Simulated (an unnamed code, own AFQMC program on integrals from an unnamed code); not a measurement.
# SiH₂Br (doublet): quantum Monte Carlo beside coupled cluster at distance Br1–H2 along a hydrogen transfer = 1.421 Å, cc-pVTZ, part 2 of 2

unnamed code, Gaussian basis, and an in-house AFQMC program on its integrals; all values are calculated; cc-pVTZ, frozen cores. The steps go on from the part before.

**9. wB97M-V (unrestricted)**

The input, in.yaml:

```yaml
crystal:
  periodic: [false, false, false]
  atoms:
    - {symbol: Br, position_ang: [-2.289259, 0.369878, 0.000000]}
    - {symbol: H, position_ang: [-0.868659, 0.369878, 0.000000]}
    - {symbol: Si, position_ang: [1.380741, 0.369878, 0.000000]}
    - {symbol: H, position_ang: [1.777176, -1.109635, 0.000000]}
basis:
  gaussian: {orbitals: cc-pVTZ}
magnetization: {spin_polarized: true, initial_magnetization: 1}
hamiltonian: {xc: {name: wB97M-V}}
output: {orbitals: {seedname: orbitals}}
```

Launch:

```sh
> dft run in.yaml --threads 1 --pin off --events-out ev --progress --plain --max-ram 5632MiB --backend cpu
```

Log:

```text
Functional definition: wB97M-V
  name "wB97M-V"
  cite "Mardirossian & Head-Gordon, J. Chem. Phys. 144, 214110 (2016) doi:10.1063/1.4952647"
  cite "Becke, J. Chem. Phys. 107, 8554 (1997) doi:10.1063/1.475007"
  cite "Vydrov & Van Voorhis, J. Chem. Phys. 133, 244103 (2010) doi:10.1063/1.3521275"
  # Of w^i u^j: cxij and so on, Table III.
  parameter omega = 0.3/bohr
  parameter cx = 0.15
  parameter cx01 = 1.007
  parameter cx10 = 0.259
  parameter css00 = 0.443
  parameter css04 = -1.437
  parameter css10 = -4.535
  parameter css20 = -3.390
  parameter css43 = 4.278
  parameter cos00 = 1.000
  parameter cos10 = 1.358
  parameter cos20 = 2.924
  parameter cos21 = -8.812
  parameter cos60 = -1.390
  parameter cos61 = 9.142
  parameter b = 6.0
  parameter c = 0.01
  gx(w, u) = 1 - cx + cx01*u + cx10*w
  gss(w, u) = css00 + css04*u^4 + css10*w + css20*w^2 + css43*w^4*u^3
  gos(w, u) = cos00 + cos10*w + (cos20 + cos21*u)*w^2 + (cos60 + cos61*u)*w^6
  exchange = spin_sum(e_x_unif_sr(omega)*gx(b97_w, b97_u_x)) + cx*exact_x_sr(omega) + exact_x_lr(omega)
  correlation = spin_sum(e_c_pw_mod_same_spin*gss(b97_w, b97_u_same))
      + integral(e_c_pw_mod_opposite_spin*gos(b97_w_opposite, b97_u_opposite)) + vv10(b, c)
800 factors; their error is unknown
145 factors; integrals over basis functions are off by at most 4.3e-5 eV
mean field evaluation 1: about -77949.6936 eV, gradient 7.7e0 eV
mean field evaluation 2: about -77950.2025 eV, gradient 4.3e0 eV
mean field evaluation 4: about -77950.3085 eV, gradient 3.5e-1 eV
mean field evaluation 8: about -77950.4577 eV, gradient 1.4e-1 eV
mean field evaluation 16: about -77950.4578 eV, gradient 1.7e-4 eV
mean field -77950.45778673 eV, -2864.6264869444 hartree, gradient 9.3e-6 eV, S^2 0.752621; 1 other end points of the search recorded, 0 dependent functions left out
reference -77950.45782350 eV, -2864.6264882957 hartree; 26, 25 occupied and 79, 80 virtual orbitals, 800 factors
Total energy: -77950.45782350 eV, -2864.6264882957 hartree
```

Run time: 25 s. Hardware: 1 thread of AMD EPYC 7R13 (Zen 3), shared host; peak memory 0.68 GiB.

From the report: ⟨S²⟩ of the determinant 0.753 (pure doublet: 0.75).

**10. B2PLYP (unrestricted)**

Edit in.yaml of step 9 so:

```diff
@@ -10,3 +10,3 @@
 magnetization: {spin_polarized: true, initial_magnetization: 1}
-hamiltonian: {xc: {name: wB97M-V}}
-output: {orbitals: {seedname: orbitals}}
+hamiltonian: {xc: {name: B2PLYP}}
+correlation: {electrons: outside_noble_gas}
```

Launched as before.

Log:

```text
Functional definition: B2PLYP
  name "B2PLYP"
  cite "Grimme, J. Chem. Phys. 124, 034108 (2006) doi:10.1063/1.2148954"
  cite "Becke, Phys. Rev. A 38, 3098 (1988) doi:10.1103/PhysRevA.38.3098"
  cite "Lee, Yang & Parr, Phys. Rev. B 37, 785 (1988) doi:10.1103/PhysRevB.37.785"
  parameter a = 0.53
  parameter c = 0.27
  exchange = (1 - a)*b88_x + a*exact_x
  correlation = (1 - c)*lyp_c + c*(mp2_os + mp2_ss)
637 factors; integrals over basis functions are off by at most 1.3e-3 eV
mean field evaluation 1: about -77937.4731 eV, gradient 7.2e0 eV
mean field evaluation 2: about -77937.5183 eV, gradient 7.2e0 eV
mean field evaluation 4: about -77938.0821 eV, gradient 1.2e0 eV
mean field evaluation 8: about -77938.0965 eV, gradient 3.7e-2 eV
mean field evaluation 16: about -77938.0966 eV, gradient 2.2e-4 eV
mean field evaluation 32: about -77938.0822 eV, gradient 9.5e-1 eV
mean field -77938.09658181 eV, -2864.1722210421 hartree, gradient 6.4e-6 eV, S^2 0.760971; 4 other end points of the search recorded, 0 dependent functions left out
19 core orbitals not correlated: weight in the atoms' cores, before any rotation towards them, 1.000 or more for the frozen orbitals, at most 0.000 for the correlated occupied ones
reference -77938.09672107 eV, -2864.1722261599 hartree; 7, 6 occupied and 79, 80 virtual orbitals, 637 factors
second order -8.77658512 eV of doubles, -0.00000000 eV of singles
Total energy: -77940.46639905 eV, -2864.2593102195 hartree
```

Wall time 9.5 s (1 thread of AMD EPYC 7R13 (Zen 3), shared host); peak memory 0.68 GiB.

From the report: ⟨S²⟩ of the determinant 0.761 (pure doublet: 0.75).

**11. CCSD(T) on UHF**

Edit in.yaml of step 10 so:

```diff
@@ -8,5 +8,4 @@
 basis:
-  gaussian: {orbitals: cc-pVTZ}
+  gaussian: {orbitals: "def2-QZVPP.json"}
 magnetization: {spin_polarized: true, initial_magnetization: 1}
-hamiltonian: {xc: {name: B2PLYP}}
-correlation: {electrons: outside_noble_gas}
+correlation: {method: ccsd_t, electrons: outside_noble_gas}
```

Launch:

```sh
> dft run in.yaml --threads 1 --pin off --events-out ev --progress --plain --max-ram 16896MiB --backend cuda --devices 0, --max-vram 18GiB
```

Log:

```text
Functional definition: HF
  name "HF"
  cite "Fock, Z. Phys. 61, 126 (1930) doi:10.1007/BF01340294"
  parent pbe
  exchange = exact_x
  correlation = 0
1357 factors; integrals over basis functions are off by at most 9.8e-4 eV
mean field evaluation 1: about -77891.1404 eV, gradient 9.1e0 eV
mean field evaluation 2: about -77891.1422 eV, gradient 9.1e0 eV
mean field evaluation 4: about -77892.1794 eV, gradient 2.1e0 eV
mean field evaluation 8: about -77892.2329 eV, gradient 2.6e-3 eV
mean field evaluation 16: about -77892.2179 eV, gradient 5.3e-1 eV
mean field evaluation 32: about -77892.2306 eV, gradient 2.7e-1 eV
mean field evaluation 64: about -77892.1380 eV, gradient 2.3e-1 eV
mean field evaluation 96: about -77892.2269 eV, gradient 1.7e-1 eV
mean field evaluation 128: about -77892.1840 eV, gradient 5.8e-1 eV
mean field evaluation 160: about -77892.1270 eV, gradient 4.4e-2 eV
mean field evaluation 192: about -77890.0151 eV, gradient 2.4e-1 eV
mean field evaluation 224: about -77889.9861 eV, gradient 8.2e-2 eV
mean field evaluation 256: about -77889.8882 eV, gradient 1.4e-2 eV
mean field evaluation 288: about -77892.1267 eV, gradient 4.1e-2 eV
mean field evaluation 320: about -77890.0154 eV, gradient 2.4e-2 eV
mean field evaluation 352: about -77889.8877 eV, gradient 4.3e-1 eV
mean field evaluation 384: about -77888.8397 eV, gradient 6.7e-4 eV
mean field evaluation 416: about -77892.1285 eV, gradient 3.7e-2 eV
mean field evaluation 448: about -77890.0082 eV, gradient 4.3e-1 eV
mean field evaluation 480: about -77889.8405 eV, gradient 2.4e0 eV
mean field evaluation 512: about -77892.2329 eV, gradient 4.0e-3 eV
mean field evaluation 544: about -77889.9864 eV, gradient 1.7e-2 eV
mean field evaluation 576: about -77889.4419 eV, gradient 7.6e0 eV
mean field -77892.23288202 eV, -2862.4867611623 hartree, gradient 1.5e-6 eV, S^2 0.782307; 15 other end points of the search recorded, 0 dependent functions left out
determinant -77892.23288202 eV, -2862.4867611623 hartree, with singles and doubles -77901.29394583 eV, -2862.8197491158 hartree
determinant -77892.13789484 eV, -2862.4832704481 hartree, with singles and doubles -77901.15423557 eV, -2862.8146148582 hartree
determinant -77890.01540098 eV, -2862.4052702373 hartree, with singles and doubles -77898.82127520 eV, -2862.7288801462 hartree
determinant -77889.98640536 eV, -2862.4042046680 hartree, with singles and doubles -77898.79908328 eV, -2862.7280646081 hartree
determinant -77889.88821740 eV, -2862.4005963271 hartree, with singles and doubles -77898.64775803 eV, -2862.7225035078 hartree
determinant -77888.83972067 eV, -2862.3620647827 hartree, with singles and doubles -77898.01584096 eV, -2862.6992809837 hartree
determinant -77892.23288202 eV, -2862.4867611623 hartree, with singles and doubles -77901.09166467 eV, -2862.8123154203 hartree
determinant -77892.13789484 eV, -2862.4832704481 hartree, with singles and doubles -77900.96438637 eV, -2862.8076380288 hartree
determinant -77892.23287116 eV, -2862.4867607635 hartree, with singles and doubles -77901.29280451 eV, -2862.8197071732 hartree
determinant -77892.23287116 eV, -2862.4867607635 hartree, with singles and doubles -77901.09182117 eV, -2862.8123211716 hartree
19 core orbitals not correlated: weight in the atoms' cores, before any rotation towards them, 1.000 or more for the frozen orbitals, at most 0.000 for the correlated occupied ones
reference -77892.23287116 eV, -2862.4867607635 hartree; 7, 6 occupied and 193, 194 virtual orbitals, 1357 factors
second order -7.82880439 eV of doubles, -0.00000000 eV of singles
cycle   1  -8.85895321 eV  change   -3.2e-6 eV  update   4.5e-6
perturbative correction -0.34370930 eV, -0.0126310839 hartree
Total energy: -77901.43553368 eV, -2862.8249523732 hartree
```

Wall time 32 s (1 × NVIDIA H100 80GB HBM3 with 1 thread of AMD EPYC 7R13 (Zen 3), shared host); peak host memory 1.1 GiB.

From the report: ⟨S²⟩ of the determinant 0.778 (pure doublet: 0.75); correlation -9.2027 eV; T1 0.014; largest double amplitude 0.07.

**12. Phaseless AFQMC, CISD trial on UHF**


Launch:

```sh
> afqmc ham --method phaseless --trial cisd --walkers 1500 --populations 20 --least-time 60 --time-step 0.005 --steps-per-block 50 --equilibration-blocks 28 --max-blocks 4000 --target-error 0.00021 --factor-cut 1e-05 --start spin_pure --seed 1662 --release-times 0.24,0.51,0.99,1.62,2.4 --release-step 0.03 --release-every 3 --taylor-order 6
```

Log:

```text
orbitals 86  electrons 7 6  factors 570 of 637
reference energy -2862.48015546 Eh
CCSD correlation -0.30287578 Eh in 13 cycles, weight of the determinant in the CISD state 0.8485
energy of the start -2862.781612 Eh
 block  time / (1/Eh)  mean weight  energy / Eh
     1     0.250  1.0002  -2862.776839
     2     0.500  0.9995  -2862.779820
     3     0.750  0.9997  -2862.783654
     4     1.000  0.9997  -2862.786787
     5     1.250  1.0000  -2862.788734
     6     1.500  1.0005  -2862.791726
     7     1.750  1.0002  -2862.791586
     8     2.000  1.0009  -2862.790207
     9     2.250  0.9999  -2862.791732
    10     2.500  0.9999  -2862.791655
    11     2.750  1.0001  -2862.792579
    13     3.250  0.9998  -2862.794672
    15     3.750  0.9998  -2862.794292
    17     4.250  1.0000  -2862.794520
    19     4.750  1.0003  -2862.795293
    21     5.250  1.0008  -2862.794897
    23     5.750  1.0008  -2862.795356
    25     6.250  0.9999  -2862.794986
    27     6.750  0.9997  -2862.793908
    29     7.250  1.0000  -2862.794923
    31     7.750  0.9998  -2862.794711
    33     8.250  0.9999  -2862.794428
    35     8.750  1.0001  -2862.794407
    37     9.250  1.0006  -2862.794045
    39     9.750  0.9998  -2862.795246
    41    10.250  0.9999  -2862.794777
    43    10.750  1.0003  -2862.795245
    45    11.250  0.9996  -2862.795085
    47    11.750  0.9998  -2862.794356
    49    12.250  1.0000  -2862.793804
    51    12.750  1.0000  -2862.793115
    53    13.250  1.0001  -2862.794812
    55    13.750  0.9999  -2862.794823
    57    14.250  1.0000  -2862.793860
    59    14.750  1.0000  -2862.793686
    61    15.250  1.0002  -2862.794869
    63    15.750  0.9998  -2862.796350
    65    16.250  1.0004  -2862.795816
    67    16.750  1.0001  -2862.794639
    69    17.250  0.9999  -2862.794587
    71    17.750  0.9997  -2862.796052
    73    18.250  1.0003  -2862.796165
    75    18.750  1.0002  -2862.795034
    77    19.250  0.9997  -2862.793577
    79    19.750  0.9998  -2862.794638
    81    20.250  1.0007  -2862.795542
    83    20.750  1.0000  -2862.794933
    85    21.250  1.0001  -2862.793719
    87    21.750  1.0003  -2862.795072
    89    22.250  1.0000  -2862.794849
    91    22.750  1.0000  -2862.795816
    93    23.250  1.0000  -2862.794488
    95    23.750  0.9999  -2862.794090
    97    24.250  1.0000  -2862.793488
    99    24.750  0.9995  -2862.794107
   101    25.250  0.9999  -2862.793203
   103    25.750  1.0000  -2862.794100
   105    26.250  1.0006  -2862.794191
   107    26.750  1.0001  -2862.792983
error from the spread of 20 populations
released: time / (1/Eh)  energy / Eh  error  mean overlap
  0.24  -2862.794592  0.000181  1.0019
  0.51  -2862.794915  0.000131  1.0004
  0.99  -2862.795189  0.000170  0.9953
  1.62  -2862.795123  0.000231  0.9951
  2.40  -2862.794959  0.000213  1.0005
energy -2862.794564 +/- 0.000202 Eh
```

Energy -77900.6086 ± 0.0055 eV. Caveats: constraint bias not in the error.

**13. All levels side by side**

On the UHF determinant, counted from CCSDT(Q) (a yardstick, not exact):

| level | energy (eV) | from CCSDT(Q) (kJ/mol) | statistical error (kJ/mol) |
| --- | --- | --- | --- |
| HF | -77892.0531 | +827.3 |  |
| MP2 | -77899.1803 | +139.7 |  |
| CCSD | -77900.2948 | +32.1 |  |
| CCSD(T) | -77900.5814 | +4.5 |  |
| CCSDT(Q) | -77900.6277 | 0.0 |  |
| Phaseless AFQMC, CISD trial, step 0.005, 1500 walkers | -77900.6086 | +1.8 | 0.5 |

The functionals' totals stand on their own zeros and serve differences with other points: PBE -77940.502 eV; r2SCAN -77953.889 eV; PBE0 -77943.676 eV; B3LYP -77956.692 eV; wB97M-V -77950.458 eV; B2PLYP -77940.466 eV.

**14. Summary of results**

The summary covers parts 1 to 2.

| quantity | value |
| --- | --- |
| CCSD(T) on UHF from CCSDT(Q) | +4.5 kJ/mol |
| Phaseless AFQMC, CISD trial on UHF from CCSDT(Q) | +1.8 ± 0.5 kJ/mol |

**Reading.** On UHF the phaseless walk with the CISD trial lies +1.8 kJ/mol from CCSDT(Q), 3 times its error bar. Error bars are statistical and leave out the constraint, the time step and what remains of the start.
